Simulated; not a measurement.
# ZnS (Wurtzite-4H): a point defect seen from the nuclei (Rb on a Zn site)

Aim: the field gradients at and around a point defect: Rb on a Zn site in ZnS (Wurtzite-4H), cell charge -1. The cell is a supercell built from a structure deposited in the COD. Planned: a single point, then a relaxation, then a check of xc.

Program: an electronic-structure code. Level of theory: DFT, PBE, plane-wave PAW, default files, scalar-relativistic, as far as a step names no other. These are calculated values, not measurements.

## Step 1: The starting structure

The structure is trigonal, space group P3m1 (No. 156). The conventional cell has a = 7.645 Å, b = 7.645 Å, c = 12.520 Å, α = 90.00°, β = 90.00°, γ = 120.00°. Rb (site symmetry 3m) is surrounded by 4 S at 2.34 to 2.35 Å. Around Zn (site symmetry m) lie 4 S at 2.34 to 2.35 Å. Zn (site symmetry 3m) has 4 S at 2.34 to 2.35 Å as nearest neighbours. Only part of the 16 independent sites is listed.

Coordinates:

```
Rb Zn S
1.0
     7.64540    0.00000    0.00000
    -3.82270    6.62111    0.00000
     0.00000    0.00000   12.52000
Rb Zn S
1 15 16
Direct
  0.00000 0.00000 0.00000
  0.00000 0.50000 0.00000
  0.50000 0.00000 0.00000
  0.50000 0.50000 0.00000
  0.00000 0.00000 0.50000
  0.00000 0.50000 0.50000
  0.50000 0.00000 0.50000
  0.50000 0.50000 0.50000
  0.16667 0.33333 0.25000
  0.16667 0.83333 0.25000
  0.66667 0.33333 0.25000
  0.66667 0.83333 0.25000
  0.33333 0.16667 0.75000
  0.33333 0.66667 0.75000
  0.83333 0.16667 0.75000
  0.83333 0.66667 0.75000
  0.00000 0.00000 0.18750
  0.00000 0.50000 0.18750
  0.50000 0.00000 0.18750
  0.50000 0.50000 0.18750
  0.00000 0.00000 0.68750
  0.00000 0.50000 0.68750
  0.50000 0.00000 0.68750
  0.50000 0.50000 0.68750
  0.16667 0.33333 0.43750
  0.16667 0.83333 0.43750
  0.66667 0.33333 0.43750
  0.66667 0.83333 0.43750
  0.33333 0.16667 0.93750
  0.33333 0.66667 0.93750
  0.83333 0.16667 0.93750
  0.83333 0.66667 0.93750
```

Atom 1 of the input is the impurity.

## Step 2: Gradients at the starting positions

The input, input.yaml:

```yaml
crystal:
  lattice:
    - [7.6454, 0.0, 0.0]
    - [-3.8227, 6.621110622, 0.0]
    - [0.0, 0.0, 12.52]
  atoms:
    - { symbol: Rb, position: [0.0, 0.0, 0.0] }
    - { symbol: Zn, position: [0.0, 0.5, 0.0] }
    - { symbol: Zn, position: [0.5, 0.0, 0.0] }
    - { symbol: Zn, position: [0.5, 0.5, 0.0] }
    - { symbol: Zn, position: [0.0, 0.0, 0.5] }
    - { symbol: Zn, position: [0.0, 0.5, 0.5] }
    - { symbol: Zn, position: [0.5, 0.0, 0.5] }
    - { symbol: Zn, position: [0.5, 0.5, 0.5] }
    - { symbol: Zn, position: [0.1666666666, 0.3333333334, 0.25] }
    - { symbol: Zn, position: [0.1666666666, 0.8333333334, 0.25] }
    - { symbol: Zn, position: [0.6666666666, 0.3333333334, 0.25] }
    - { symbol: Zn, position: [0.6666666666, 0.8333333334, 0.25] }
    - { symbol: Zn, position: [0.3333333334, 0.1666666666, 0.75] }
    - { symbol: Zn, position: [0.3333333334, 0.6666666666, 0.75] }
    - { symbol: Zn, position: [0.8333333334, 0.1666666666, 0.75] }
    - { symbol: Zn, position: [0.8333333334, 0.6666666666, 0.75] }
    - { symbol: S, position: [0.0, 0.0, 0.1875] }
    - { symbol: S, position: [0.0, 0.5, 0.1875] }
    - { symbol: S, position: [0.5, 0.0, 0.1875] }
    - { symbol: S, position: [0.5, 0.5, 0.1875] }
    - { symbol: S, position: [0.0, 0.0, 0.6875] }
    - { symbol: S, position: [0.0, 0.5, 0.6875] }
    - { symbol: S, position: [0.5, 0.0, 0.6875] }
    - { symbol: S, position: [0.5, 0.5, 0.6875] }
    - { symbol: S, position: [0.1666666666, 0.3333333334, 0.4375] }
    - { symbol: S, position: [0.1666666666, 0.8333333334, 0.4375] }
    - { symbol: S, position: [0.6666666666, 0.3333333334, 0.4375] }
    - { symbol: S, position: [0.6666666666, 0.8333333334, 0.4375] }
    - { symbol: S, position: [0.3333333334, 0.1666666666, 0.9375] }
    - { symbol: S, position: [0.3333333334, 0.6666666666, 0.9375] }
    - { symbol: S, position: [0.8333333334, 0.1666666666, 0.9375] }
    - { symbol: S, position: [0.8333333334, 0.6666666666, 0.9375] }
total_charge: -1
kpoints:
  mp_grid: { grid: [3, 3, 2] }
scf:
  occupations: { method: fermi_dirac, width: 0.01 }
hamiltonian:
  xc: pbe
  pseudopotentials: { kind: paw }
output:
  forces: true
  stress: true
  populations: true
  efg:
    quadrupole_moments_barn: { Rb: 0.1335, Zn: 0.122, S: -0.0694 }
    contact_densities: true
```

The run is started by

```sh
$ dft run input.yaml --threads 1 --pin off --max-ram 3072MiB --backend cpu --events-out ev --progress --plain --runs-dir out
```

The log of the run:

```text
Warning: RAYON_NUM_THREADS=1 ignored (pool sized by the plan → 1); use --threads N
Rb: output.efg is read without spin–orbit coupling, which moves field gradients at and beside such atoms by some per cent and up to a factor of two; PAW files take it under magnetization.noncollinear and magnetization.spin_orbit
Engine: dft, x86_64-unknown-linux-gnu
Pseudopotentials: kind: paw
Pseudopotential: Rb, paw, valence charge 9, recommended cutoff 420 eV (normal), Rb.paw
Pseudopotential: Zn, paw, valence charge 12, recommended cutoff 420 eV (normal), Zn.paw
Pseudopotential: S, paw, valence charge 6, recommended cutoff 420 eV (normal), S.paw
Functional definition: PBE
  parameter kappa = 0.804
  parameter beta = 0.06672455060314922
  exchange = pbe_x(kappa = kappa, mu = beta*pi^2/3)
  correlation = pbe_c(beta = beta)
Crystal: 32 atoms, lattice volume = 633.775 Å³
Basis set: ecut = 420 eV, 12419 PW (Γ), exchange–correlation on 108×108×180 points (8 copies of the dense FFT grid, shifted against one another)
Bands: 175, of which v1, the nominal top of the filled ones, is band 143 counted from 1 (142 counted from 0)
Symmetry: 6 space group operations
Space group: P3m1 (ITA 156), of the structure as read, at distance tolerance 8.6e-5 Å
k-points: 6 of 18 (time reversal used)
Non-local potential: Rb, projectors of the file, l = 0: 3, l = 1: 2, l = 2: 2
Non-local potential: Zn, projectors of the file, l = 0: 2, l = 1: 2, l = 2: 3, l = 3: 1
Non-local potential: S, projectors of the file, l = 0: 2, l = 1: 2, l = 2: 2
PAW form: soft (Blöchl's): semilocal exchange-correlation on the pseudo side does not see the compensation charge
PAW one-centre angular grid: Rb, 110 points (default); XC on 64 Gauss nodes
PAW one-centre angular grid: Zn, 590 points (default); XC on 64 Gauss nodes
PAW one-centre angular grid: S, 110 points (default); XC on 64 Gauss nodes
Initial density: superposition of atomic densities (neutral atoms scaled as one to the charged cell's electrons: chi_scale 0, normalization atom), corrected by the library's trained network
Initial wavefunctions: pseudopotential atomic-orbital guess
Functional: x = pbe(κ = 0.804, μ = 0.2195149727645171), c = pbe(β = 0.06672455060314922)
SCF iter   1: F=—  HF=-67498.010528 eV  |F-HF|=—  |Δ(HF+E_count)|=         —  Δρ=1.63e-2  dr2=1.35e0  ethr=1.77e-3  ⟨swp⟩=5.7  Hψ=4376  notcnv=0  defer=71
preconditioner: auto → Resta (q_TF=auto, 2.389 Å⁻¹)  ε∞=6.7  [insulator: Δε(μ)=1.489 eV  Ē_g=10.389 eV  σ=0.010 eV  W_gap=1.00  n_scr=134 (ndim 8)  ℏωp=24.9 eV  f_vac=0.032  D(μ)=0.00/eV (n_scr^D=0)  ε∞_Penn≈6.7]
SCF iter   2: F=—  HF=-67497.646784 eV  |F-HF|=—  |Δ(HF+E_count)|=   3.64e-1  Δρ=2.53e-3  dr2=9.72e-2  ethr=4.73e-4  ⟨swp⟩=2.0  Hψ=1993  notcnv=0  defer=149
SCF iter   3: F=—  HF=-67497.574239 eV  |F-HF|=—  |Δ(HF+E_count)|=   7.25e-2  Δρ=2.61e-3  dr2=7.61e-2  ethr=3.40e-5  ⟨swp⟩=2.5  Hψ=1690  notcnv=0  defer=149
SCF iter   4: F=—  HF=-67497.558295 eV  |F-HF|=—  |Δ(HF+E_count)|=   1.59e-2  Δρ=8.67e-4  dr2=1.68e-2  ethr=2.66e-5  ⟨swp⟩=2.0  Hψ=1645  notcnv=0  defer=149
SCF iter   5: F=—  HF=-67497.556535 eV  |F-HF|=—  |Δ(HF+E_count)|=   1.76e-3  Δρ=3.04e-4  dr2=1.41e-3  ethr=5.86e-6  ⟨swp⟩=2.5  Hψ=1992  notcnv=0  defer=150
SCF iter   6: F=—  HF=-67497.556246 eV  |F-HF|=—  |Δ(HF+E_count)|=   2.89e-4  Δρ=1.09e-4  dr2=1.34e-4  ethr=4.93e-7  ⟨swp⟩=2.0  Hψ=1694  notcnv=0  defer=150
SCF iter   7: F=—  HF=-67497.556292 eV  |F-HF|=—  |Δ(HF+E_count)|=   4.59e-5  Δρ=9.33e-5  dr2=3.46e-5  ethr=4.67e-8  ⟨swp⟩=2.0  Hψ=1728  notcnv=0  defer=150
SCF iter   8: F=—  HF=-67497.555687 eV  |F-HF|=—  |Δ(HF+E_count)|=   6.05e-4  Δρ=1.67e-5  dr2=2.39e-6  ethr=1.21e-8  ⟨swp⟩=2.0  Hψ=1629  notcnv=0  defer=150
SCF iter   9: F=—  HF=-67497.555689 eV  |F-HF|=—  |Δ(HF+E_count)|=   2.25e-6  Δρ=6.73e-6  dr2=3.68e-7  ethr=8.35e-10  ⟨swp⟩=2.0  Hψ=1758  notcnv=0  defer=150
SCF iter  10: F=-67497.555690 eV  HF=-67497.555690 eV  |F-HF|=9.43e-9  |Δ(HF+E_count)|=   5.09e-7  Δρ=2.74e-6  dr2=4.61e-8  ethr=3.50e-11  ⟨swp⟩=15.0  Hψ=5877  notcnv=0
SCF 1 converged in 10 iterations: F = -67497.555690 eV  dr2 = 4.61e-8
SCF converged after 10 iterations
Free energy (F): -67497.555690 eV
Harris-Foulkes:  -67497.555690 eV  (|F-HF|=9.43e-9)
Internal energy: -67497.555690 eV  (E = F + TS)
E sigma→0 (E₀):  -67497.555690 eV
Fermi energy:    7.476822 eV
--- Per-component energies (eV) ---
  E_band       = 68.991888
  E_kinetic    = 3913.683439
  E_local      = -31314.571353  (includes V_loc(G=0)·N_el)
  E_nonlocal   = 9851.544632
  E_hartree    = 13019.717931
  E_xc         = -3762.553880
  E_vxc        = -2342.396516  (∫ρ·V_xc dr)
  E_paw        = -39648.185657  (= ΣΔE_a)
  E_vpaw       = -6078.688492  (= ΣTr[D̂ρ^β])
  E_aug_tail   = -0.005425  (compensation charges beyond the density's cutoff)
  E_ewald      = -19557.185377
  E_smearing   = -0.000000  (= −TS)
  E_closure    = 0.000000  (closes the sum)
  E_deformation_potential = -12.179943  (in the stress; not in F)
  Σ components = -67497.555690   (vs F -67497.555690, Δ=0.00e0)
--- Forces (eV/Å), atoms counted from 1 ---
  atom   1  Rb     0.00000000     0.00000000     0.21450664
  atom   2  Zn    -0.47788943    -0.27590959    -0.46433365
  atom   3  Zn    -0.00000000     0.55181918    -0.46433365
  atom   4  Zn     0.47788943    -0.27590959    -0.46433365
  atom   5  Zn     0.00000000    -0.00000000     0.00366732
  atom   6  Zn     0.07717330     0.04455603     0.14925126
  atom   7  Zn     0.00000000    -0.08911205     0.14925126
  atom   8  Zn    -0.07717330     0.04455603     0.14925126
  atom   9  Zn     0.00000000    -0.37254236    -0.03511087
  atom  10  Zn    -0.32263115     0.18627118    -0.03511087
  atom  11  Zn     0.00000000     0.00000000    -0.11005651
  atom  12  Zn     0.32263115     0.18627118    -0.03511087
  atom  13  Zn     0.20609714     0.11899024     0.55515614
  atom  14  Zn     0.00000000    -0.00000000     0.07953750
  atom  15  Zn    -0.20609714     0.11899024     0.55515614
  atom  16  Zn     0.00000000    -0.23798048     0.55515614
  atom  17  S      0.00000000    -0.00000000     6.07388065
  atom  18  S      0.04396281     0.02538194     0.09485486
  atom  19  S      0.00000000    -0.05076387     0.09485486
  atom  20  S     -0.04396281     0.02538194     0.09485486
  atom  21  S     -0.00000000     0.00000000    -0.20075289
  atom  22  S      0.05527678     0.03191406    -0.29164101
  atom  23  S     -0.00000000    -0.06382813    -0.29164101
  atom  24  S     -0.05527678     0.03191406    -0.29164101
  atom  25  S      0.00000000     0.07832037     0.11828115
  atom  26  S      0.06782743    -0.03916019     0.11828115
  atom  27  S      0.00000000     0.00000000     0.00939164
  atom  28  S     -0.06782743    -0.03916019     0.11828115
  atom  29  S      4.78550357     2.76291177    -2.16462173
  atom  30  S      0.00000000    -0.00000000     0.04430643
  atom  31  S     -4.78550357     2.76291177    -2.16462173
  atom  32  S     -0.00000000    -5.52582355    -2.16462173
  max |Σ_I F_I| component: 1.08e-5 eV/Å
--- Stress (GPa, compression-positive) ---
        6.369595       0.000000       0.000000
        0.000000       6.369595       0.000000
        0.000000       0.000000       6.001577
  P = ⅓ Tr σ = 6.2469 GPa (62.469 kbar)
--- PAW observables at the nuclei: V_zz in 10²¹ V/m², potentials from the cell's mean, atoms counted from 1 ---
  atom   1  Rb V_zz =    +0.313604   η = 0.0000   by run symmetry: allowed   C_q = +1.0123 MHz
            electrostatic potential = -5309.937676 V   contact ρ = 361998.474113 e/Å³
  atom   2  Zn V_zz =    +1.655114   η = 0.0693   by run symmetry: allowed   C_q = +4.8825 MHz
            electrostatic potential = -3941.948550 V   contact ρ = 166604.016318 e/Å³
  atom   3  Zn V_zz =    +1.655114   η = 0.0693   by run symmetry: allowed   C_q = +4.8825 MHz
            electrostatic potential = -3941.948550 V   contact ρ = 166604.016317 e/Å³
  atom   4  Zn V_zz =    +1.655114   η = 0.0693   by run symmetry: allowed   C_q = +4.8825 MHz
            electrostatic potential = -3941.948550 V   contact ρ = 166604.016318 e/Å³
  atom   5  Zn V_zz =    -0.077678   η = 0.0000   by run symmetry: allowed   C_q = -0.2291 MHz
            electrostatic potential = -3941.460260 V   contact ρ = 166603.906801 e/Å³
  atom   6  Zn V_zz =    +0.185999   η = 0.9336   by run symmetry: allowed   C_q = +0.5487 MHz
            electrostatic potential = -3941.452356 V   contact ρ = 166604.134870 e/Å³
  atom   7  Zn V_zz =    +0.185999   η = 0.9336   by run symmetry: allowed   C_q = +0.5487 MHz
            electrostatic potential = -3941.452356 V   contact ρ = 166604.134871 e/Å³
  atom   8  Zn V_zz =    +0.185999   η = 0.9336   by run symmetry: allowed   C_q = +0.5487 MHz
            electrostatic potential = -3941.452356 V   contact ρ = 166604.134870 e/Å³
  atom   9  Zn V_zz =    -1.031630   η = 0.0254   by run symmetry: allowed   C_q = -3.0433 MHz
            electrostatic potential = -3941.645323 V   contact ρ = 166604.204437 e/Å³
  atom  10  Zn V_zz =    -1.031630   η = 0.0254   by run symmetry: allowed   C_q = -3.0433 MHz
            electrostatic potential = -3941.645323 V   contact ρ = 166604.204436 e/Å³
  atom  11  Zn V_zz =    +0.310875   η = 0.0000   by run symmetry: allowed   C_q = +0.9171 MHz
            electrostatic potential = -3941.470141 V   contact ρ = 166604.067653 e/Å³
  atom  12  Zn V_zz =    -1.031630   η = 0.0254   by run symmetry: allowed   C_q = -3.0433 MHz
            electrostatic potential = -3941.645323 V   contact ρ = 166604.204436 e/Å³
  atom  13  Zn V_zz =    -1.279253   η = 0.2850   by run symmetry: allowed   C_q = -3.7737 MHz
            electrostatic potential = -3941.721206 V   contact ρ = 166604.181558 e/Å³
  atom  14  Zn V_zz =    -0.264699   η = 0.0000   by run symmetry: allowed   C_q = -0.7808 MHz
            electrostatic potential = -3941.543552 V   contact ρ = 166603.963891 e/Å³
  atom  15  Zn V_zz =    -1.279253   η = 0.2850   by run symmetry: allowed   C_q = -3.7737 MHz
            electrostatic potential = -3941.721206 V   contact ρ = 166604.181558 e/Å³
  atom  16  Zn V_zz =    -1.279253   η = 0.2850   by run symmetry: allowed   C_q = -3.7737 MHz
            electrostatic potential = -3941.721206 V   contact ρ = 166604.181559 e/Å³
  atom  17  S  V_zz =   -10.062456   η = 0.0000   by run symmetry: allowed   C_q = +16.8857 MHz
            electrostatic potential = -1634.201286 V   contact ρ = 19767.682370 e/Å³
  atom  18  S  V_zz =    +0.552632   η = 0.6055   by run symmetry: allowed   C_q = -0.9274 MHz
            electrostatic potential = -1633.058741 V   contact ρ = 19765.107157 e/Å³
  atom  19  S  V_zz =    +0.552632   η = 0.6055   by run symmetry: allowed   C_q = -0.9274 MHz
            electrostatic potential = -1633.058741 V   contact ρ = 19765.107157 e/Å³
  atom  20  S  V_zz =    +0.552632   η = 0.6055   by run symmetry: allowed   C_q = -0.9274 MHz
            electrostatic potential = -1633.058741 V   contact ρ = 19765.107157 e/Å³
  atom  21  S  V_zz =    +0.368626   η = 0.0000   by run symmetry: allowed   C_q = -0.6186 MHz
            electrostatic potential = -1633.033327 V   contact ρ = 19765.234337 e/Å³
  atom  22  S  V_zz =    +0.712917   η = 0.2400   by run symmetry: allowed   C_q = -1.1963 MHz
            electrostatic potential = -1633.079618 V   contact ρ = 19765.169586 e/Å³
  atom  23  S  V_zz =    +0.712917   η = 0.2400   by run symmetry: allowed   C_q = -1.1963 MHz
            electrostatic potential = -1633.079618 V   contact ρ = 19765.169586 e/Å³
  atom  24  S  V_zz =    +0.712917   η = 0.2400   by run symmetry: allowed   C_q = -1.1963 MHz
            electrostatic potential = -1633.079618 V   contact ρ = 19765.169586 e/Å³
  atom  25  S  V_zz =    -0.754088   η = 0.1809   by run symmetry: allowed   C_q = +1.2654 MHz
            electrostatic potential = -1632.996496 V   contact ρ = 19765.195512 e/Å³
  atom  26  S  V_zz =    -0.754088   η = 0.1809   by run symmetry: allowed   C_q = +1.2654 MHz
            electrostatic potential = -1632.996496 V   contact ρ = 19765.195512 e/Å³
  atom  27  S  V_zz =    -0.008322   η = 0.0000   by run symmetry: allowed   C_q = +0.0140 MHz
            electrostatic potential = -1632.891633 V   contact ρ = 19765.092151 e/Å³
  atom  28  S  V_zz =    -0.754088   η = 0.1809   by run symmetry: allowed   C_q = +1.2654 MHz
            electrostatic potential = -1632.996496 V   contact ρ = 19765.195512 e/Å³
  atom  29  S  V_zz =   -12.013435   η = 0.1164   by run symmetry: allowed   C_q = +20.1596 MHz
            electrostatic potential = -1634.526465 V   contact ρ = 19767.163469 e/Å³
  atom  30  S  V_zz =    +1.288418   η = 0.0000   by run symmetry: allowed   C_q = -2.1621 MHz
            electrostatic potential = -1633.228026 V   contact ρ = 19765.192935 e/Å³
  atom  31  S  V_zz =   -12.013435   η = 0.1164   by run symmetry: allowed   C_q = +20.1596 MHz
            electrostatic potential = -1634.526465 V   contact ρ = 19767.163469 e/Å³
  atom  32  S  V_zz =   -12.013435   η = 0.1164   by run symmetry: allowed   C_q = +20.1596 MHz
            electrostatic potential = -1634.526465 V   contact ρ = 19767.163469 e/Å³
--- Band table (eV; the first three rows and the last of 6) ---
[... 4 lines left out ...]
--- Löwdin populations: 32 sites ---
  site symbol       q [e]
     0     Rb      8.2395
     1     Zn     10.7265
     2     Zn     10.7265
     3     Zn     10.7265
     4     Zn     10.7256
     5     Zn     10.7293
     6     Zn     10.7293
     7     Zn     10.7293
     8     Zn     10.7300
     9     Zn     10.7300
    10     Zn     10.7263
    11     Zn     10.7300
    12     Zn     10.7285
    13     Zn     10.7250
    14     Zn     10.7285
    15     Zn     10.7285
    16      S      7.1007
    17      S      7.0892
    18      S      7.0892
    19      S      7.0892
    20      S      7.0858
    21      S      7.0938
    22      S      7.0938
    23      S      7.0938
    24      S      7.0976
    25      S      7.0976
    26      S      7.0987
    27      S      7.0976
    28      S      7.1021
    29      S      7.0832
    30      S      7.1021
    31      S      7.1021
  spilling = 0.011622 (of n_electrons = 286.000000)
```

It took 72 s on 1 thread of Intel Xeon Platinum 8488C (Sapphire Rapids), shared host; peak memory 1.3 GiB.

The run ends with gap on the mesh 1.14 eV, largest force 6.074 eV/Å, pressure 6.2 GPa.

Site by site (atoms counted from 1): 11 of 16, those nearest the defect, the farthest of each element and the two largest gradients.

| site | atoms | distance from the defect (Å) | V_zz (10²¹ V/m²) | η | C_Q (MHz) |
| --- | --- | --- | --- | --- | --- |
| Rb | 1 | 0.00 | 0.31 | 0.00 | 1.01 (⁸⁷Rb) |
| S29 | 29, 31, 32 | 2.34 | -12.01 | 0.12 | 20.2 (³³S) |
| S17 | 17 | 2.35 | -10.06 | 0.00 | 16.9 (³³S) |
| Zn2 | 2, 3, 4 | 3.82 | 1.66 | 0.07 | 4.88 (⁶⁷Zn) |
| Zn9 | 9, 10, 12 | 3.83 | -1.03 | 0.03 | -3.04 (⁶⁷Zn) |
| Zn13 | 13, 15, 16 | 3.83 | -1.28 | 0.28 | -3.77 (⁶⁷Zn) |
| S21 | 21 | 3.91 | 0.37 | 0.00 | -0.619 (³³S) |
| S30 | 30 | 4.48 | 1.29 | 0.00 | -2.16 (³³S) |
| S18 | 18, 19, 20 | 4.49 | 0.55 | 0.61 | -0.927 (³³S) |
| S27 | 27 | 7.03 | -0.008 | 0.00 | 0.014 (³³S) |
| Zn6 | 6, 7, 8 | 7.33 | 0.19 | 0.93 | 0.549 (⁶⁷Zn) |

Conventions: |V_zz| ≥ |V_yy| ≥ |V_xx|, η = (V_xx − V_yy)/V_zz, C_Q = eQV_zz/h. Quadrupole moments are those of Pyykkö's year-2017 table.

Direction of the V_zz axis (Cartesian unit vector):

| site | atom | x | y | z |
| --- | --- | --- | --- | --- |
| Rb | 1 | 0.00 | 0.00 | 1.00 |
| Zn2 | 2 | -0.37 | -0.21 | 0.90 |
| Zn5 | 5 | 0.00 | 0.00 | 1.00 |
| Zn9 | 9 | 0.00 | 1.00 | 0.02 |
| Zn11 | 11 | 0.00 | 0.00 | 1.00 |
| Zn13 | 13 | 0.25 | 0.14 | 0.96 |
| Zn14 | 14 | 0.00 | 0.00 | 1.00 |
| S17 | 17 | 0.00 | 0.00 | 1.00 |
| S18 | 18 | 0.84 | 0.49 | -0.24 |

(Part 1 of 3 ends here.)
